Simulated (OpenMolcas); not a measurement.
**Mo²⁺ among point charges: CASSCF levels and susceptibility**

Aim: the splitting of the states of Mo²⁺ in the field of 6 point charges, its lowest levels with spin-orbit coupling and its magnetic susceptibility.

Program: OpenMolcas 26.06. Level of theory: state-averaged CASSCF, spin-orbit coupling by RASSI with atomic mean-field integrals. These are calculated values, not measurements, unless marked.

1 further run of the same task is left out (it didn't finish).

## 1. Starting point

| Item | Value |
| --- | --- |
| Species | Mo²⁺ (molybdenum, Z = 42, 40 electrons) |
| Basis | ANO-RCC-VDZP [6s5p3d1f], 43 functions |
| Scalar Hamiltonian | DKH2, point nucleus |
| Inactive shells | 1s 2s 2p 3s 3p 3d 4s 4p |
| Active space | 4 electrons in 5 orbitals (4d) |
| Some configurations of this space | 4d⁴ |
| Orbitals | optimised for each spin and parity, averaged over all roots |

The outer shells:

4d4
```
4d [↑ ][↑ ][↑ ][↑ ][  ]
```

The ion sits among 6 point charges of -1.36 e arranged as a tetragonal octahedron (D4h), 2.15 Å from the ion, with the axial distance 1.913 Å. The active orbitals were held to one l.

The work runs as a chain of OpenMolcas steps in one folder; each step below is one input file. Labels, J, g values, rates, χT and fits are worked out afterwards by a script from the matrices that RASSI stores. The input lists half of the charges; inversion (Group=XYZ) makes the rest.

## 2. GATEWAY and SEWARD: basis and integrals

Input file a.inp:

```
&GATEWAY
Coord
1

Mo 0.0 0.0 0.0
Basis=ANO-RCC-VDZP
Group=XYZ
NoMove
AngMom=0.0 0.0 0.0
AMFI
XField
3 Angstrom 0
2.150000 0.000000 0.000000 -1.360000
0.000000 2.150000 0.000000 -1.360000
0.000000 0.000000 1.913500 -1.360000
&SEWARD
```

The log of the run:

```text
Basis set label: MO.ANO-RCC...6S5P3D1F.

      Electronic valence basis set:
      ------------------
      Associated Effective Charge  42.000000 au
      Associated Actual Charge     42.000000 au
      Nuclear Model: Point charge

      Shell  nPrim  nBasis  Cartesian Spherical Contaminant
         s      21       6        X
         p      18       5        X
         d      13       3                 X
         f       6       1                 X
                  Relativistic Douglas-Kroll-Hess integrals:
                    - DKH order of Hamiltonian: 2
                    - DKH order of Properties : 0
                  Atomic mean-field integrals
```

## 3. Reference wave functions, quintets of even parity, 5 roots

Input file a.inp:

```
&RASSCF
FileOrb=start.orb
Symmetry=1
Spin=5
nActEl=4 0 0
Inactive=9 9
Ras2=5 0
CIRoot=5 5 1
SDav=5
CIMx=300
Iter=120 100
PrWF=0.3
OrbListing=Nothing
MaxOrb=0
SupSym
1
15 4 5 6 7 8 10 11 12 13 14 17 18 19 20 21
0
>>> COPY $Project.JobIph JOB001
```

start.orb holds the contracted functions of the basis, ordered by shell, or the orbitals of the step before.

The log of the run (excerpt; [...] marks lines left out):

```text
[...]
      Number of active orbitals                  5
[...]
      Spin quantum number                      2.0
[...]
      Active orbitals                            5   0
[...]
      Number of CSFs                             5
      Number of root(s) required                 5
[...]
      Convergence after  8 iterations
[...]
      Natural orbitals and occupation numbers for root  1
      sym 1:   1.000000   1.000000  -0.000000   1.000000   1.000000
      Natural orbitals and occupation numbers for root  2
      sym 1:   1.000000   1.000000   1.000000   1.000000  -0.000000
      Natural orbitals and occupation numbers for root  3
      sym 1:   1.000000   0.000000   1.000000   1.000000   1.000000
::    RASSCF root number  1 Total energy:  -4049.16524301
::    RASSCF root number  2 Total energy:  -4049.13152002
::    RASSCF root number  3 Total energy:  -4049.10079264
::    RASSCF root number  4 Total energy:  -4049.10079264
::    RASSCF root number  5 Total energy:  -4049.08583238
```

## 4. CASSCF: triplets of even parity, 45 roots

Input file a.inp:

```
&RASSCF
FileOrb=start.orb
Symmetry=1
Spin=3
nActEl=4 0 0
Inactive=9 9
Ras2=5 0
CIRoot=45 45 1
SDav=45
CIMx=300
Iter=120 100
PrWF=0.3
OrbListing=Nothing
MaxOrb=0
SupSym
1
15 4 5 6 7 8 10 11 12 13 14 17 18 19 20 21
0
>>> COPY $Project.JobIph JOB002
```

The log of the run (excerpt; [...] marks lines left out):

```text
[...]
      Number of active orbitals                  5
[...]
      Spin quantum number                      1.0
[...]
      Active orbitals                            5   0
[...]
      Number of CSFs                            45
      Number of root(s) required                45
[...]
      Convergence after  7 iterations
[...]
      Natural orbitals and occupation numbers for root  1
      sym 1:   1.948252   0.026992   0.024810   0.999973   0.999973
      Natural orbitals and occupation numbers for root  2
      sym 1:   1.021467   0.088054   0.009851   1.903388   0.977240
      Natural orbitals and occupation numbers for root  3
      sym 1:   1.903388   0.977240   0.009851   1.021467   0.088054
::    RASSCF root number  1 Total energy:  -4049.13360087
::    RASSCF root number  2 Total energy:  -4049.12077498
::    RASSCF root number  3 Total energy:  -4049.12077498
[...]
::    RASSCF root number 27 Total energy:  -4049.01144557
::    RASSCF root number 28 Total energy:  -4049.01032743
::    RASSCF root number 29 Total energy:  -4049.00546802
::    RASSCF root number 30 Total energy:  -4049.00546802
```

## 5. Reference wave functions, singlets of even parity, 50 roots

Input file a.inp:

```
&RASSCF
FileOrb=start.orb
Symmetry=1
Spin=1
nActEl=4 0 0
Inactive=9 9
Ras2=5 0
CIRoot=50 50 1
SDav=50
CIMx=300
Iter=120 100
PrWF=0.3
OrbListing=Nothing
MaxOrb=0
SupSym
1
15 4 5 6 7 8 10 11 12 13 14 17 18 19 20 21
0
>>> COPY $Project.JobIph JOB003
```

The log of the run (excerpt; [...] marks lines left out):

```text
[...]
      Number of active orbitals                  5
[...]
      Spin quantum number                      0.0
[...]
      Active orbitals                            5   0
[...]
      Number of CSFs                            50
      Number of root(s) required                50
[...]
      Convergence after  7 iterations
[...]
      Natural orbitals and occupation numbers for root  1
      sym 1:   1.886775   0.055157   0.060301   0.998884   0.998884
      Natural orbitals and occupation numbers for root  2
      sym 1:   1.851370   0.036054   0.115968   0.998304   0.998304
      Natural orbitals and occupation numbers for root  3
      sym 1:   1.861814   0.016435   0.122331   1.078503   0.920917
::    RASSCF root number  1 Total energy:  -4049.09804480
::    RASSCF root number  2 Total energy:  -4049.09433484
::    RASSCF root number  3 Total energy:  -4049.08687608
[...]
::    RASSCF root number 27 Total energy:  -4048.97415191
::    RASSCF root number 28 Total energy:  -4048.97146518
::    RASSCF root number 29 Total energy:  -4048.96418244
::    RASSCF root number 30 Total energy:  -4048.96306803
```

## 6. RASSI: spin-orbit coupling between the states

Input file a.inp:

```
&RASSI
NrOfJobIphs=3 5 45 50
1 2 3 4 5
1 2 3 4 5 6 7 8 9 10 11 12 13 14 15 16 17 18 19 20 21 22 23 24 25 26 27
28 29 30 31 32 33 34 35 36 37 38 39 40 41 42 43 44 45
1 2 3 4 5 6 7 8 9 10 11 12 13 14 15 16 17 18 19 20 21 22 23 24 25 26 27
28 29 30 31 32 33 34 35 36 37 38 39 40 41 42 43 44 45 46 47 48 49 50
IphNames
JOB001
JOB002
JOB003
EJob
SpinOrbit
DIPRint=1.0
SOCoupling=1000.0
Subsets=2
Property=9
'ANGMOM' 1 'ANGMOM' 2 'ANGMOM' 3 'MLTPL  1' 1 'MLTPL  1' 2 'MLTPL  1' 3
'AMFI' 1 'AMFI' 2 'AMFI' 3
SOProperty=3
'ANGMOM' 1 'ANGMOM' 2 'ANGMOM' 3
```

The log of the run:

```text
SPIN-FREE ENERGIES:
  (Shifted by EMIN (a.u.) =      -4049.1652430081)

 SF State       Relative EMIN(au)   Rel lowest level(eV)    D:o, cm**(-1)      L_eff

     1             0.0000000000        0.0000000000              0.0000         2.0
     6             0.0316421377        0.8610264312           6944.6465         3.9
     2             0.0337229851        0.9176491735           7401.3397         2.0
     7             0.0444680260        1.2100366320           9759.6036         4.0
     8             0.0444680260        1.2100366320           9759.6036         4.0
     3             0.0644503662        1.7537838085          14145.2204         2.0
     4             0.0644503662        1.7537838085          14145.2204         2.0
    51             0.0671982084        1.8285564048          14748.3020         4.8
     9             0.0703933306        1.9155001094          15449.5503         4.7
    52             0.0709081650        1.9295094650          15562.5434         5.1
    53             0.0783669297        2.1324727943          17199.5530         4.7
    54             0.0783669297        2.1324727943          17199.5530         4.7
    10             0.0783676807        2.1324932284          17199.7178         3.7
    11             0.0783676807        2.1324932284          17199.7178         3.7
    12             0.0784339116        2.1342954639          17214.2538         3.7
     5             0.0794106306        2.1608733401          17428.6189         2.0
    13             0.0805916211        2.1930097298          17687.8163         3.9
    55             0.0840737799        2.2877640970          18452.0618         4.9
    14             0.0878450200        2.3903847700          19279.7534         3.7
    15             0.0916161272        2.4930018243          20107.4157         3.7
    16             0.0920267095        2.5041743360          20197.5281         3.8
    17             0.0920267095        2.5041743360          20197.5281         3.8
    56             0.0995624317        2.7092317834          21851.4280         4.1
    18             0.1045491955        2.8449285394          22945.8961         4.1
    57             0.1059570386        2.8832379026          23254.8820         5.1
    58             0.1107417040        3.0134352815          24304.9947         5.2
    19             0.1160748619        3.1585579004          25475.4875         3.7
    20             0.1160748619        3.1585579004          25475.4875         3.7
    21             0.1173260310        3.1926039471          25750.0874         3.7
    59             0.1193526289        3.2477504845          26194.8742         4.9
    60             0.1193526289        3.2477504845          26194.8742         4.9
    22             0.1213022465        3.3008022809          26622.7658         3.6
    61             0.1256902414        3.4202057060          27585.8194         5.0
    62             0.1256902414        3.4202057060          27585.8194         5.0
    23             0.1258139039        3.4235707349          27612.9602         3.5
    63             0.1258651936        3.4249663978          27624.2170         5.1
    24             0.1318290555        3.5872513485          28933.1334         4.4
    25             0.1335346155        3.6336620000          29307.4605         4.4
    26             0.1335346155        3.6336620000          29307.4605         4.4
    64             0.1383906469        3.7658013445          30373.2362         3.5
Eigenvalues of complex Hamiltonian:
   -----------------------------------
  (Shifted by EMIN (a.u.) =      -4049.1652430081)

 SO State       Relative EMIN(au)   Rel lowest level(eV)    D:o, cm**(-1)     J-value

     1            -0.0008579084        0.0000000000              0.0000         2.8
     2            -0.0007254823        0.0036034972             29.0642         2.7
     3            -0.0007254823        0.0036034972             29.0642         2.7
     4            -0.0003524941        0.0137530240            110.9256         2.3
     5            -0.0003520879        0.0137640779            111.0148         2.3
     6             0.0307447719        0.8599527406           6935.9866         2.8
     7             0.0313513576        0.8764587767           7069.1168         2.8
     8             0.0313513576        0.8764587767           7069.1168         2.8
     9             0.0318939141        0.8912224915           7188.1942         1.7
    10             0.0323210396        0.9028451675           7281.9374         2.0
    11             0.0327922071        0.9156662910           7385.3467         2.2
    12             0.0327922071        0.9156662910           7385.3467         2.2
    13             0.0330318523        0.9221873670           7437.9427         2.3
    14             0.0443260224        1.2295173926           9916.7266         3.1
    15             0.0443869210        1.2311745290           9930.0923         3.3
    16             0.0446696143        1.2388670034           9992.1362         3.4
    17             0.0446696143        1.2388670034           9992.1362         3.4
    18             0.0447652183        1.2414685222          10013.1189         3.4
    19             0.0453077711        1.2562321365          10132.1955         3.4
    20             0.0624688484        1.7232088389          13898.6166         2.3
    21             0.0624688484        1.7232088389          13898.6166         2.3
    22             0.0629882814        1.7373433293          14012.6190         2.8
    23             0.0631187837        1.7408944798          14041.2609         2.7
    24             0.0636333573        1.7548967408          14154.1968         2.9
    25             0.0636333573        1.7548967408          14154.1968         2.9
    26             0.0636617439        1.7556691775          14160.4269         2.7
    27             0.0639948030        1.7647321773          14233.5249         2.9
    28             0.0645054689        1.7786281057          14345.6031         2.2
    29             0.0645054689        1.7786281057          14345.6031         2.2
    30             0.0663104070        1.8277429745          14741.7413         2.8
    31             0.0696094032        1.9175132326          15465.7872         2.8
    32             0.0697091718        1.9202280743          15487.6839         3.0
    33             0.0697091718        1.9202280743          15487.6839         3.0
    34             0.0699109905        1.9257198420          15531.9780         3.0
    35             0.0748525591        2.0601867724          16616.5269         2.9
    36             0.0751742808        2.0689412665          16687.1367         2.8
    37             0.0752964340        2.0722652244          16713.9462         3.6
    38             0.0752964340        2.0722652246          16713.9462         3.6
    39             0.0777597817        2.1392963310          17254.5886         2.9
    40             0.0778652222        2.1421655137          17277.7301         3.1
    41             0.0778652222        2.1421655140          17277.7301         3.1
Weights of the five most important spin-orbit-free states for each spin-orbit state.

 SO State  Total energy (au)           Spin-free states, spin, and weights
 -------------------------------------------------------------------------------------------------------
    1        -0.000858       1 2.0  0.9813    6 1.0  0.0122    4 2.0  0.0015    3 2.0  0.0015   23 1.0  0.0008
    2        -0.000725       1 2.0  0.9852    6 1.0  0.0090    4 2.0  0.0017    7 1.0  0.0011    3 2.0  0.0008
    3        -0.000725       1 2.0  0.9852    6 1.0  0.0090    3 2.0  0.0017    8 1.0  0.0011    4 2.0  0.0008
    4        -0.000352       1 2.0  0.9955    8 1.0  0.0010    7 1.0  0.0010    3 2.0  0.0005    4 2.0  0.0005
    5        -0.000352       1 2.0  0.9955    8 1.0  0.0010    7 1.0  0.0010    4 2.0  0.0005    3 2.0  0.0005
    6         0.030745       6 1.0  0.6793    2 2.0  0.2240    8 1.0  0.0340    7 1.0  0.0340    1 2.0  0.0115
    7         0.031351       6 1.0  0.9398    2 2.0  0.0315    1 2.0  0.0096    7 1.0  0.0053    8 1.0  0.0053
    8         0.031351       6 1.0  0.9398    2 2.0  0.0315    1 2.0  0.0096    8 1.0  0.0053    7 1.0  0.0053
    9         0.031894       2 2.0  0.8873    8 1.0  0.0512    7 1.0  0.0512    5 2.0  0.0044   10 1.0  0.0014
   10         0.032321       2 2.0  0.6644    6 1.0  0.2824    8 1.0  0.0224    7 1.0  0.0224    5 2.0  0.0033
   11         0.032792       2 2.0  0.9124    8 1.0  0.0417    6 1.0  0.0389    4 2.0  0.0015    3 2.0  0.0015
   12         0.032792       2 2.0  0.9124    7 1.0  0.0417    6 1.0  0.0389    3 2.0  0.0015    4 2.0  0.0015
```

Time for these steps: 32 s (1 thread, shared host).

Spin-free states, with their symmetry labels:

```
state  degeneracy  E (cm-1)  free-ion L (%)
  5A1           1         0         D (100)
  3A2           1      6945          H (41)
  5B1           1      7401         D (100)
   3E           2      9760          H (47)
   5E           2     14145         D (100)
  1B2           1     14748          G (44)
  3A1           1     15450          H (73)
  1B1           1     15563          I (66)
   1E           2     17200          G (56)
   3E           2     17200          H (34)
  3B2           1     17214          F (52)
  5B2           1     17429         D (100)
  3B1           1     17688          H (46)
  1A1           1     18452          I (60)
  3A1           1     19280          G (78)
  3A2           1     20107          H (53)
   3E           2     20198          F (56)
  1A1           1     21851          G (39)
  3B1           1     22946          F (49)
  1B2           1     23255          I (56)
  1B1           1     24305          I (70)
   3E           2     25475          H (34)
  3A1           1     25750          G (56)
   1E           2     26195          I (45)
```

With spin-orbit coupling:

```
E (cm-1)  Degeneracy  Label  2S+1               g
     0.0           1     A1     5                
    29.1           2      E     5  0.00 0.00 4.00
   110.9           1     B1     5                
   111.0           1     B2     5                
    6936           1     A1     3                
    7069           2      E     3  0.00 0.00 3.61
    7188           1     A2     5                
    7282           1     A1     5                
    7385           2      E     5  0.00 0.00 3.36
    7438           1     B1     5                
    9917           1     A1     3                
    9930           1     A2     3                
    9992           2      E     3  0.00 0.00 2.84
   10013           1     B2     3                
   10132           1     B1     3                
   13899           2      E     5  0.00 0.00 5.95
   14013           1     A1     5                
   14041           1     A2     5                
   14154           2      E     5  0.00 0.00 1.88
   14160           1     B2     5                
   14234           1     B1     5                
   14346           2      E     5  0.00 0.00 9.75
   14742           1     B2     1                
   15466           1     B1     1
```

The table of states holds 24 of 76 computed; the rest, higher up, is left out. Principal g values are given for doublets only; a zero marks a field direction without first-order Zeeman splitting.

Powder χT (cm³ K/mol): 0.26 at 2 K, 0.66 at 5 K, 1.28 at 10 K, 2.01 at 20 K, 2.54 at 50 K, 2.72 at 100 K, 2.78 at 150 K, 2.81 at 200 K, 2.82 at 250 K, 2.83 at 300 K.

Orbitals of the lowest block (energies include the constant potential of the surroundings):

```
shell     space  energy (hartree)  mean occupation  ⟨r²⟩ (bohr²)
   1s  inactive         -737.3227            2.000       0.00163
   2s  inactive         -105.7513            2.000        0.0277
   2p  inactive          -94.2065            6.000        0.0219
   3s  inactive          -18.0656            2.000         0.208
   3p  inactive          -14.1681            6.000         0.213
   3d  inactive           -7.8093           10.000         0.206
   4s  inactive           -1.5441            2.000          1.40
   4p  inactive           -0.3890            6.000          1.74
   4d      RAS2                              4.000          3.84
```

## 7. Summary of results

| quantity | value |
| --- | --- |
| method | CASSCF |
| spin-free ground state | 5A1, 1-fold in its orbital part |
| first state of the same spin within the active space | 5B1 at 7400 cm⁻¹ |
| lowest level | 1-fold A1 |
| next level | 29.1 cm⁻¹ |
| χT at 300 K | 2.83 cm³ K/mol |
| effective moment at 300 K | 4.76 μB |

What this shows: The spin-free ground state (5A1) comes to 100 % from free-ion D terms and keeps the highest spin of the shell. χT at 300 K is 2.83, against 3.01 cm³ K/mol for the spin alone; near agreement at one temperature doesn't show that the orbital moment is quenched. An active space of the d shell alone favours high spin; real ions in strong fields can be low spin. The field of point charges can differ much from that of real complexes. With metal d orbitals alone active, the gaps between spin states are rough; where two lie within a few thousand cm-1, their order is open. Point charges carry no covalency, so the field is a model and not that of real ligands.

Timing: the OpenMolcas run behind this took 32 s of wall time on one thread (processor not recorded).
